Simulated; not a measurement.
# BeBH (triplet): correlated methods under varied settings at distance B1–Be2 = 4.044 Å

What do other methods and options give for BeBH (triplet) at this geometry, and how long do they take?

The runs use an electronic-structure code, Gaussian basis; the settings change from run to run.

23 further runs of the same task are left out: 10 for a known fault of the program, 11 that didn't finish, 2 set aside as unsound or not needed.

### Step 1. The system

The geometry derives from a PBE0/def2-TZVP stationary point (not a proven minimum). One bond is set to the value named and the two fragments are kept rigid.

3 atoms, charge 0, spin multiplicity 3.

Atoms are counted from 1 here; the program's logs count them from 0.

Bond lengths: B1–H3 1.189 Å.

### Step 2. CCSDT(Q) on ROHF/6-31G

File in.yaml:

```yaml
crystal:
  periodic: [false, false, false]
  atoms:
    - {symbol: B, position_ang: [0.000000, 0.000000, 0.951535]}
    - {symbol: Be, position_ang: [0.000000, 0.000000, -3.092465]}
    - {symbol: H, position_ang: [0.000000, 0.000000, 2.140930]}
basis:
  gaussian: {orbitals: 6-31G}
magnetization: {spin_polarized: false, initial_magnetization: 2}
correlation: {method: ccsdt_q, electrons: valence}
accuracy: high
```

Started as:

```sh
$ dft run in.yaml --threads 1 --pin off --events-out ev --progress --plain --max-ram 2393MiB
```

What it wrote, shortened:

```text
Functional definition: HF
  name "HF"
  cite "Fock, Z. Phys. 61, 126 (1930) doi:10.1007/BF01340294"
  parent pbe
[...]
455 factors; integrals over basis functions are off by at most 2.7e-9 eV
[...]
mean field -1079.41203842 eV, -39.6676607602 hartree, gradient 2.8e-8 eV, S^2 2.000000; 7 other end points of the search recorded, 0 dependent functions left out
[...]
determinant -1079.41203842 eV, -39.6676607602 hartree, with singles and doubles -1081.58828121 eV, -39.7476362075 hartree
determinant -1078.08621848 eV, -39.6189377762 hartree, with singles and doubles -1079.78695139 eV, -39.6814385576 hartree
determinant -1077.83022532 eV, -39.6095302009 hartree, with singles and doubles -1079.56964315 eV, -39.6734526270 hartree
determinant -1072.99865853 eV, -39.4319733964 hartree, with singles and doubles -1077.81145604 eV, -39.6088404427 hartree
1 core orbitals not correlated: weight in the atoms' cores, before any rotation towards them, 1.000 or more for the frozen orbitals, at most 0.000 for the correlated occupied ones
reference -1079.41203842 eV, -39.6676607602 hartree; 5, 3 occupied and 14, 16 virtual orbitals, 455 factors
second order -1.27815550 eV of doubles, -0.00519247 eV of singles
cycle   1  -1.76787802 eV  change   -4.8e-1 eV  update   9.1e-2
[...]
cycle  44  -2.19148988 eV  change  -2.7e-11 eV  update  8.2e-10
perturbative correction -0.00021361 eV, -0.0000078499 hartree
Total energy: -1081.60374191 eV, -39.7482043780 hartree
```

Wall time 3.5 s (1 thread of Arm Neoverse V1, shared host).

From the report: correlation -2.1917 eV; T1 0.011; largest double amplitude 0.17.

### Step 3. BCCD/def2-SVPD

Changes to in.yaml since step 2:

```diff
@@ -7,5 +7,6 @@
 basis:
-  gaussian: {orbitals: 6-31G}
+  gaussian: {orbitals: def2-SVPD}
 magnetization: {spin_polarized: false, initial_magnetization: 2}
-correlation: {method: ccsdt_q, electrons: valence}
-accuracy: high
+hamiltonian: {xc: {name: r2SCAN}}
+correlation: {method: bccd, electrons: outside_noble_gas}
+scf: {lower_state_search: off}
```

Launched as before.

What it wrote, shortened:

```text
Functional definition: r2SCAN
  name "r2SCAN"
  cite "Furness, Kaplan, Ning, Perdew & Sun, J. Phys. Chem. Lett. 11, 8208 (2020) doi:10.1021/acs.jpclett.0c02405"
  cite "Furness, Kaplan, Ning, Perdew & Sun, J. Phys. Chem. Lett. 11, 9248 (2020) doi:10.1021/acs.jpclett.0c03077"
  parent r2scan
[...]
434 factors; integrals over basis functions are off by at most 9.3e-4 eV
[...]
mean field -1084.18667516 eV, -39.8431254239 hartree, gradient 1.7e-6 eV, S^2 2.000000; 0 other end points of the search recorded, 0 dependent functions left out
2 core orbitals not correlated: weight in the atoms' cores, before any rotation towards them, 1.000 or more for the frozen orbitals, at most 0.000 for the correlated occupied ones
reference -1078.60471122 eV, -39.6379920328 hartree; 4, 2 occupied and 34, 36 virtual orbitals, 434 factors
second order -1.82794032 eV of doubles, -0.07927883 eV of singles
cycle   1  -2.46491329 eV  change   -5.6e-1 eV  update   9.2e-2
[...]
cycle  13  -2.86525884 eV  change   -4.0e-6 eV  update   7.4e-6
Total energy: -1081.46997006 eV, -39.7432883530 hartree
Checks for a lower state left out: stability, starts, cluster_reference, orbital_swaps, neighbouring_geometries, increment
```

Run time: 2 s. Hardware: 1 thread of Arm Neoverse V1, shared host.

From the report: correlation -2.8653 eV; largest double amplitude 0.09.

### Step 4. MRCISD+Q(relaxed)(2,4)/cc-pVDZ

File in.yaml:

```yaml
crystal:
  periodic: [false, false, false]
  atoms:
    - {symbol: B, position_ang: [0.000000, 0.000000, 0.951535]}
    - {symbol: Be, position_ang: [0.000000, 0.000000, -3.092465]}
    - {symbol: H, position_ang: [0.000000, 0.000000, 2.140930]}
basis:
  gaussian: {orbitals: cc-pVDZ}
magnetization: {spin_polarized: false, initial_magnetization: 2}
correlation: {method: fic_mrcisd_q_relaxed, electrons: outside_noble_gas, active_space: {window: {electrons: 2, orbitals: 4}}}
```

The command is unchanged.

What it wrote, shortened:

```text
Functional definition: HF
  name "HF"
  cite "Fock, Z. Phys. 61, 126 (1930) doi:10.1007/BF01340294"
  parent pbe
[...]
307 factors; integrals over basis functions are off by at most 7.2e-4 eV
[...]
mean field -1079.81631955 eV, -39.6825178179 hartree, gradient 3.6e-6 eV, S^2 2.000000; 3 other end points of the search recorded, 0 dependent functions left out
reference -1079.81631955 eV, -39.6825178179 hartree; 6, 4 occupied and 27, 29 virtual orbitals, 307 factors
state -1079.90387320 eV, -39.6857353550 hartree
contracted CI cycle   1: correlation -0.00000000 eV, -0.0000000000 hartree, residual 9.72e0 eV
contracted CI cycle   2: correlation -2.33512280 eV, -0.0858141801 hartree, residual 2.14e0 eV
contracted CI cycle   3: correlation -2.48686828 eV, -0.0913907237 hartree, residual 7.17e-1 eV
contracted CI cycle   4: correlation -2.49980189 eV, -0.0918660252 hartree, residual 2.03e-1 eV
contracted CI cycle   5: correlation -2.50086380 eV, -0.0919050494 hartree, residual 6.05e-2 eV
contracted CI cycle   6: correlation -2.50098286 eV, -0.0919094249 hartree, residual 2.48e-2 eV
contracted CI cycle   7: correlation -2.50100193 eV, -0.0919101256 hartree, residual 9.30e-3 eV
contracted CI cycle   8: correlation -2.50100391 eV, -0.0919101984 hartree, residual 3.50e-3 eV
contracted CI cycle   9: correlation -2.50100420 eV, -0.0919102091 hartree, residual 1.10e-3 eV
contracted CI cycle  10: correlation -2.50100423 eV, -0.0919102103 hartree, residual 3.79e-4 eV
state -1079.90387320 eV, -39.6857353550 hartree; corrected -1082.69536104 eV, -39.7883206408 hartree
Total energy: -1082.69536104 eV, -39.7883206408 hartree
```

Wall time 0.93 s (1 thread of Arm Neoverse V1, shared host).

From the report: 8 determinants; active occupations 1.00, 1.00, 0.00, 0.00.

### Step 5. CCSDT(Q)/def2-SVP

File in.yaml:

```yaml
crystal:
  periodic: [false, false, false]
  atoms:
    - {symbol: B, position_ang: [0.000000, 0.000000, 0.951535]}
    - {symbol: Be, position_ang: [0.000000, 0.000000, -3.092465]}
    - {symbol: H, position_ang: [0.000000, 0.000000, 2.140930]}
basis:
  gaussian: {orbitals: def2-SVP}
magnetization: {spin_polarized: true, initial_magnetization: 2}
hamiltonian: {xc: {name: PBE}}
correlation: {method: ccsdt_q, electrons: outside_noble_gas, diis_vectors: 2}
```

The command is unchanged.

What it wrote, shortened:

```text
Functional definition: PBE
  name "PBE"
  cite "Perdew, Burke & Ernzerhof, Phys. Rev. Lett. 77, 3865 (1996) doi:10.1103/PhysRevLett.77.3865"
  parent pbe
[...]
522 factors; integrals over basis functions are off by at most 1.7e-7 eV
[...]
mean field -1082.74556703 eV, -39.7901656772 hartree, gradient 1.9e-6 eV, S^2 2.009498; 6 other end points of the search recorded, 0 dependent functions left out
2 core orbitals not correlated: weight in the atoms' cores, before any rotation towards them, 1.000 or more for the frozen orbitals, at most 0.000 for the correlated occupied ones
reference -1078.51290445 eV, -39.6346181962 hartree; 4, 2 occupied and 22, 24 virtual orbitals, 522 factors
second order -1.77823984 eV of doubles, -0.11834618 eV of singles
cycle   1  -2.43150304 eV  change   -5.4e-1 eV  update   9.3e-2
[...]
cycle  32  -2.87410780 eV  change   -1.1e-7 eV  update   7.1e-7
perturbative correction -0.00043058 eV, -0.0000158235 hartree
Total energy: -1081.38744283 eV, -39.7402555333 hartree
```

Run time: 4.5 s. Hardware: 1 thread of Arm Neoverse V1, shared host.

From the report: ⟨S²⟩ of the determinant 2.009 (pure triplet: 2.00); correlation -2.8745 eV; T1 0.037; largest double amplitude 0.16. The orbitals are Kohn-Sham ones, so correlation energy and T1 don't compare with those on Hartree-Fock orbitals.

### Step 6. BCCD(T) on ROHF/def2-TZVP

File in.yaml:

```yaml
crystal:
  periodic: [false, false, false]
  atoms:
    - {symbol: B, position_ang: [0.000000, 0.000000, 0.951535]}
    - {symbol: Be, position_ang: [0.000000, 0.000000, -3.092465]}
    - {symbol: H, position_ang: [0.000000, 0.000000, 2.140930]}
basis:
  gaussian: {orbitals: def2-TZVP}
magnetization: {spin_polarized: false, initial_magnetization: 2}
correlation: {method: bccd_t, electrons: outside_noble_gas}
scf: {lower_state_search: off}
```

Launched as before.

What it wrote, shortened:

```text
Functional definition: HF
  name "HF"
  cite "Fock, Z. Phys. 61, 126 (1930) doi:10.1007/BF01340294"
  parent pbe
[...]
399 factors; integrals over basis functions are off by at most 1.2e-3 eV
[...]
mean field -1079.96095991 eV, -39.6878332529 hartree, gradient 3.1e-6 eV, S^2 2.000000; 0 other end points of the search recorded, 0 dependent functions left out
2 core orbitals not correlated: weight in the atoms' cores, before any rotation towards them, 1.000 or more for the frozen orbitals, at most 0.000 for the correlated occupied ones
reference -1079.96095991 eV, -39.6878332529 hartree; 4, 2 occupied and 50, 52 virtual orbitals, 399 factors
second order -2.04148781 eV of doubles, -0.02414726 eV of singles
cycle   1  -2.60404811 eV  change   -5.4e-1 eV  update   8.5e-2
[...]
cycle  14  -2.97640016 eV  change   -2.0e-7 eV  update   6.6e-6
perturbative correction -0.04035327 eV, -0.0014829554 hartree
Total energy: -1082.97771335 eV, -39.7986968968 hartree
Checks for a lower state left out: stability, starts, cluster_reference, orbital_swaps, neighbouring_geometries, increment
```

Run time: 1.3 s. Hardware: 1 thread of Arm Neoverse V1, shared host.

From the report: correlation -3.0168 eV; largest double amplitude 0.14.

### Step 7. CASSCF(6,7)/cc-pVDZ

File in.yaml:

```yaml
crystal:
  periodic: [false, false, false]
  atoms:
    - {symbol: B, position_ang: [0.000000, 0.000000, 0.951535]}
    - {symbol: Be, position_ang: [0.000000, 0.000000, -3.092465]}
    - {symbol: H, position_ang: [0.000000, 0.000000, 2.140930]}
basis:
  gaussian: {orbitals: cc-pVDZ}
magnetization: {spin_polarized: false, initial_magnetization: 2}
correlation: {active_space: {window: {electrons: 6, orbitals: 7}, states: [{multiplicity: 3, weights: [1, 1, 1, 1]}]}}
output: {forces: true}
```

Same command.

What it wrote, shortened:

```text
Functional definition: HF
  name "HF"
  cite "Fock, Z. Phys. 61, 126 (1930) doi:10.1007/BF01340294"
  parent pbe
[...]
565 factors; integrals over basis functions are off by at most 1.3e-7 eV
[...]
mean field -1079.81632527 eV, -39.6825180279 hartree, gradient 3.6e-6 eV, S^2 2.000000; 3 other end points of the search recorded, 0 dependent functions left out
reference -1079.81632527 eV, -39.6825180279 hartree; 6, 4 occupied and 27, 29 virtual orbitals, 565 factors
state -1080.65760755 eV, -39.7134345816 hartree
state -1080.65760755 eV, -39.7134345816 hartree
state -1079.45836945 eV, -39.6693633942 hartree
state -1079.45836945 eV, -39.6693633940 hartree
the orbitals are reached from a further start. From the first start the search ends at -1079.46308546 eV, -39.6695367042 hartree
[...]
Total energy: -1080.05798850 eV, -39.6913989878 hartree
Atom 0 at     0.000000     0.000000     0.951535 Å, force    -0.000000    -0.000000    -0.641436 eV/Å
Atom 1 at     0.000000     0.000000    -3.092465 Å, force     0.000000     0.000000     0.022392 eV/Å
Atom 2 at     0.000000     0.000000     2.140930 Å, force    -0.000000     0.000000     0.619045 eV/Å
Dipole moment:    -0.000000    -0.000000     0.216347 e Å
```

It took 2.4 s on 1 thread of Arm Neoverse V1, shared host.

From the report: 1,225 determinants; active occupations (of the averaged states) 1.99, 1.48, 1.37, 0.31, 0.31, 0.28, 0.28.

### Step 8. NEVPT2(8,6)/cc-pVDZ

Changes to in.yaml since step 7:

```diff
@@ -9,3 +9,2 @@
 magnetization: {spin_polarized: false, initial_magnetization: 2}
-correlation: {active_space: {window: {electrons: 6, orbitals: 7}, states: [{multiplicity: 3, weights: [1, 1, 1, 1]}]}}
-output: {forces: true}
+correlation: {method: sc_nevpt2, electrons: all, active_space: {window: {electrons: 8, orbitals: 6}}}
```

Same command.

What it wrote, shortened:

```text
Functional definition: HF
  name "HF"
  cite "Fock, Z. Phys. 61, 126 (1930) doi:10.1007/BF01340294"
  parent pbe
[...]
307 factors; integrals over basis functions are off by at most 7.2e-4 eV
[...]
mean field -1079.81631955 eV, -39.6825178179 hartree, gradient 3.6e-6 eV, S^2 2.000000; 3 other end points of the search recorded, 0 dependent functions left out
reference -1079.81631955 eV, -39.6825178179 hartree; 6, 4 occupied and 27, 29 virtual orbitals, 307 factors
state -1080.30200081 eV, -39.7003662748 hartree
state -1080.30200081 eV, -39.7003662748 hartree; corrected -1081.52657768 eV, -39.7453686448 hartree
state -1080.22012063 eV, -39.6973572338 hartree
state -1080.22012063 eV, -39.6973572338 hartree; corrected -1081.35706223 eV, -39.7391390668 hartree
state -1080.30200081 eV, -39.7003662748 hartree; corrected -1081.52657768 eV, -39.7453686448 hartree
the orbitals are reached from a further start. From the first start the search ends at -1080.22012063 eV, -39.6973572338 hartree
WARN: 2 active orbitals are nearly empty or full. The corrections depend on them more than the energy does, and are more stable in an active space without them
Total energy: -1081.52657768 eV, -39.7453686448 hartree
```

It took 0.9 s on 1 thread of Arm Neoverse V1, shared host.

From the report: 56 determinants; active occupations 2.00, 2.00, 1.89, 1.00, 1.00, 0.11. The report marks this result as in doubt.

### Step 9. CASSCF(4,9)/cc-pVDZ

Changes to in.yaml since step 8:

```diff
@@ -9,2 +9,3 @@
 magnetization: {spin_polarized: false, initial_magnetization: 2}
-correlation: {method: sc_nevpt2, electrons: all, active_space: {window: {electrons: 8, orbitals: 6}}}
+correlation: {active_space: {window: {electrons: 4, orbitals: 9}}}
+scf: {lower_state_search: light}
```

Same command.

What it wrote:

```text
Functional definition: HF
  name "HF"
  cite "Fock, Z. Phys. 61, 126 (1930) doi:10.1007/BF01340294"
  parent pbe
  exchange = exact_x
  correlation = 0
307 factors; integrals over basis functions are off by at most 7.2e-4 eV
mean field evaluation 1: about -1078.5364 eV, gradient 7.4e0 eV
mean field evaluation 2: about -1078.5368 eV, gradient 7.4e0 eV
mean field evaluation 4: about -1079.7380 eV, gradient 1.8e0 eV
mean field evaluation 8: about -1079.8163 eV, gradient 1.0e-3 eV
mean field evaluation 16: about -1078.6539 eV, gradient 3.7e-2 eV
mean field evaluation 32: about -1078.6140 eV, gradient 1.4e0 eV
mean field -1079.81631955 eV, -39.6825178179 hartree, gradient 3.6e-6 eV, S^2 2.000000; 3 other end points of the search recorded, 0 dependent functions left out
reference -1079.81631955 eV, -39.6825178179 hartree; 6, 4 occupied and 27, 29 virtual orbitals, 307 factors
state -1081.11127408 eV, -39.7301065190 hartree
Total energy: -1081.11127408 eV, -39.7301065190 hartree
```

It took 4.4 s on 1 thread of Arm Neoverse V1, shared host.

From the report: 1,296 determinants; active occupations 1.81, 1.00, 1.00, 0.06, 0.06, 0.06, 0.00, 0.00, 0.00.

### Step 10. BCCD on UHF/6-31G*

File in.yaml:

```yaml
crystal:
  periodic: [false, false, false]
  atoms:
    - {symbol: B, position_ang: [0.000000, 0.000000, 0.951535]}
    - {symbol: Be, position_ang: [0.000000, 0.000000, -3.092465]}
    - {symbol: H, position_ang: [0.000000, 0.000000, 2.140930]}
basis:
  gaussian: {orbitals: "6-31G*"}
magnetization: {spin_polarized: true, initial_magnetization: 2}
correlation: {method: bccd, electrons: outside_noble_gas}
```

The command is unchanged.

What it wrote, shortened:

```text
Functional definition: HF
  name "HF"
  cite "Fock, Z. Phys. 61, 126 (1930) doi:10.1007/BF01340294"
  parent pbe
[...]
310 factors; integrals over basis functions are off by at most 6.9e-4 eV
[...]
mean field -1079.61759039 eV, -39.6752146559 hartree, gradient 2.1e-6 eV, S^2 2.198019; 25 other end points of the search recorded, 0 dependent functions left out
determinant -1079.61759039 eV, -39.6752146559 hartree, with singles and doubles -1082.12086883 eV, -39.7672084415 hartree
determinant -1078.53767201 eV, -39.6355283872 hartree, with singles and doubles -1080.53141279 eV, -39.7087970096 hartree
determinant -1078.37477463 eV, -39.6295420190 hartree, with singles and doubles -1080.57688100 eV, -39.7104679353 hartree
determinant -1078.12206269 eV, -39.6202550266 hartree, with singles and doubles -1080.36681280 eV, -39.7027480714 hartree
[...]
determinant -1076.77991869 eV, -39.5709321443 hartree, with singles and doubles -1078.92263866 eV, -39.6496756508 hartree
determinant -1076.77592973 eV, -39.5707855525 hartree, with singles and doubles -1078.92403464 eV, -39.6497269519 hartree
determinant -1076.76236148 eV, -39.5702869286 hartree, with singles and doubles -1078.90793424 eV, -39.6491352732 hartree
determinant -1076.63967722 eV, -39.5657783652 hartree, with singles and doubles -1078.84086525 eV, -39.6466705335 hartree
2 core orbitals not correlated: weight in the atoms' cores, before any rotation towards them, 1.000 or more for the frozen orbitals, at most 0.000 for the correlated occupied ones
reference -1079.61759039 eV, -39.6752146559 hartree; 4, 2 occupied and 26, 28 virtual orbitals, 310 factors
second order -1.50432687 eV of doubles, -0.00000000 eV of singles
cycle   1  -2.55676987 eV  change   -5.3e-2 eV  update   2.3e-2
[...]
cycle  13  -2.50432846 eV  change   -3.2e-6 eV  update   2.7e-6
Total energy: -1082.12191885 eV, -39.7672470291 hartree
```

Run time: 2.1 s. Hardware: 1 thread of Arm Neoverse V1, shared host.

From the report: ⟨S²⟩ of the determinant 2.198 (pure triplet: 2.00); correlation -2.5043 eV; largest double amplitude 0.17.

### Step 11. The runs in one table

Where basis and cores are those of an earlier FCI/cc-pVDZ run (-1082.5940 eV), and the state is the same kind, the miss against it is given. † marks a result that the program doubts.

```csv
level,correlated,functions,energy (eV),from FCI (meV),time
CCSDT(Q) on ROHF/6-31G,valence,20,-1081.6037,,3.5 s
BCCD/def2-SVPD (on r2SCAN orbitals),outside noble gas,40,-1081.4700,,2 s
"MRCISD+Q(relaxed)(2,4)/cc-pVDZ",outside noble gas,33,-1082.6954,-101.3,0.93 s
CCSDT(Q)/def2-SVP (on PBE orbitals),outside noble gas,28,-1081.3874,,4.5 s
BCCD(T) on ROHF/def2-TZVP,outside noble gas,56,-1082.9777,,1.3 s
"CASSCF(6,7)/cc-pVDZ (mean of several states)",,33,-1080.0580,,2.4 s
"NEVPT2(8,6)/cc-pVDZ †",all,33,-1081.5266,,0.9 s
"CASSCF(4,9)/cc-pVDZ",,33,-1081.1113,1482.8,4.4 s
BCCD on UHF/6-31G*,outside noble gas,32,-1082.1219,,2.1 s
```

### Step 12. Summary of results

| quantity | value |
| --- | --- |
| runs | 9 |
| quickest | NEVPT2(8,6)/cc-pVDZ †, 0.9 s |
| slowest | CCSDT(Q)/def2-SVP (on PBE orbitals), 4.5 s |

In words: Total energies in different bases, with other cores or another treatment of relativity can't be set against each other. CCSDT(Q)/def2-SVP (on PBE orbitals) took 5 times as long as NEVPT2(8,6)/cc-pVDZ †; the jobs differ in more than the method. Hartree-Fock, CASSCF and CASCI lack dynamic correlation by design.
